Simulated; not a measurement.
# SiNiGe4: a trial structure relaxed, part 2 of 2

Where does this trial cell of SiNiGe4 go when cell and atoms are let free?

DFT PBE, scalar-relativistic, plane waves, PAW. Earlier steps stand in the parts before.

## Step 4: Changing settings: occupations.method fermi_dirac, n_extra_bands 8, chi_scale 0.1

input.yaml

```yaml
crystal:
  lattice:
    - [0.0, 3.8135130823, 3.8135130823]
    - [3.8135130823, 0.0, 3.8135130823]
    - [3.8135130823, 3.8135130823, 0.0]
  atoms:
    - { symbol: Si, position: [0.25, 0.25, 0.25] }
    - { symbol: Ni, position: [0.0, 0.0, 0.0] }
    - { symbol: Ge, position: [0.6250892252, 0.1247323244, 0.6250892252] }
    - { symbol: Ge, position: [0.6250892252, 0.6250892252, 0.1247323244] }
    - { symbol: Ge, position: [0.6250892252, 0.6250892252, 0.6250892252] }
    - { symbol: Ge, position: [0.1247323244, 0.6250892252, 0.6250892252] }
basis:
  ecutwfc: 420
kpoints:
  mp_grid: { grid: [8, 8, 8] }
hamiltonian:
  xc: pbe
scf:
  occupations: { method: fermi_dirac, width: 0.1 }
  n_extra_bands: 8
  initial_density: { chi_scale: 0.1 }
output:
  forces: true
  eigenvalues: true
  stress: true
```

Run with:

```bash
$ dft run input.yaml --threads 1 --pin off --max-ram 2560MiB --backend cpu --events-out ev --progress --plain --runs-dir out
```

Log, shortened:

```text
Warning: RAYON_NUM_THREADS=1 ignored (pool sized by the plan → 1); use --threads N
scf.n_extra_bands = 8 over 39 filled bands (N_el = 78.0): the run solves 47 bands
[...]
Pseudopotentials: kind: paw
Pseudopotential: Si, paw, valence charge 4, recommended cutoff 420 eV (normal), Si.paw
Pseudopotential: Ni, paw, valence charge 18, recommended cutoff 420 eV (normal), Ni.paw
Pseudopotential: Ge, paw, valence charge 14, recommended cutoff 420 eV (normal), Ge.paw
Functional definition: PBE
[...]
Crystal: 6 atoms, lattice volume = 110.919 Å³
Basis set: ecut = 420 eV, 2109 PW (Γ), exchange–correlation on 80×80×80 points (8 copies of the dense FFT grid, shifted against one another)
Bands: 47, of which v1, the nominal top of the filled ones, is band 39 counted from 1 (38 counted from 0)
Symmetry: 24 space group operations
Space group: F-43m (ITA 216), of the structure as read, at distance tolerance 4.8e-5 Å
[...]
SCF iter  14: F=-23651.359191 eV  HF=-23651.359191 eV  |F-HF|=3.80e-9  |Δ(HF+E_count)|=   2.25e-9  Δρ=2.33e-6  dr2=5.60e-9  ethr=1.28e-10  ⟨swp⟩=4.1  Hψ=4010  notcnv=0
[...]
SCF converged after 14 iterations
Free energy (F): -23651.359191 eV
[...]
E sigma→0 (E₀):  -23651.289462 eV
Entropy (-TS):   -0.139459 eV (-23.243 meV/atom)
Fermi energy:    10.469591 eV
[...]
--- Forces (eV/Å), atoms counted from 1 ---
  atom   1  Si    -0.00000000     0.00000000    -0.00000000
  atom   2  Ni     0.00000000     0.00000000     0.00000000
  atom   3  Ge    -0.00081073     0.00081073    -0.00081073
  atom   4  Ge    -0.00081073    -0.00081073     0.00081073
  atom   5  Ge     0.00081073     0.00081073     0.00081073
  atom   6  Ge     0.00081073    -0.00081073    -0.00081073
[...]
--- Stress (GPa, compression-positive) ---
       -0.028056      -0.000000      -0.000000
       -0.000000      -0.028056       0.000000
       -0.000000       0.000000      -0.028056
  P = ⅓ Tr σ = -0.0281 GPa (-0.281 kbar)
--- Band table (eV; the first three rows and the last of 29) ---
[...]
```

It took 24 s on 1 thread of Arm Neoverse V1, shared host; peak memory 0.4 GiB.

```tsv
run	ending	energy change	pressure (GPa)	gap (eV)	force (eV/Å)	cycles	time
step 3	converged	0	0.0	0.00	0.00	-	48 s
variant	converged	-0.7 meV/atom (σ→0)	0.0	0.00	0.00	14	24 s
```

Changing the smearing and start moves the energy by -0.7 meV/atom (σ→0 values).

## Step 5: Results

This closing draws on all 2 parts. Changes of volume or cell count from the first structure of part 1.

| quantity | value |
| --- | --- |
| symmetry at the end (tolerance 0.05 Å) | space group F-43m (No. 216) |
| conventional cell | a = 7.627 Å, b = 7.627 Å, c = 7.627 Å, α = 90.00°, β = 90.00°, γ = 90.00° |
| volume | 18.49 Å³/atom |
| energy over the elements | +0.69 eV/atom |
| gap on the mesh | none (metal) |

**Reading.** The space group F-43m (No. 216) is kept, and the volume per atom grows by 2.0 % from the first guess. With a positive formation energy it can't be a ground state. No finished test with a distortion of lower symmetry is shown, so the end may be a saddle point. A spin-polarised run here lost its starting moments, which speaks against magnetism, though one start doesn't rule it out. Other magnetic orders were not searched.
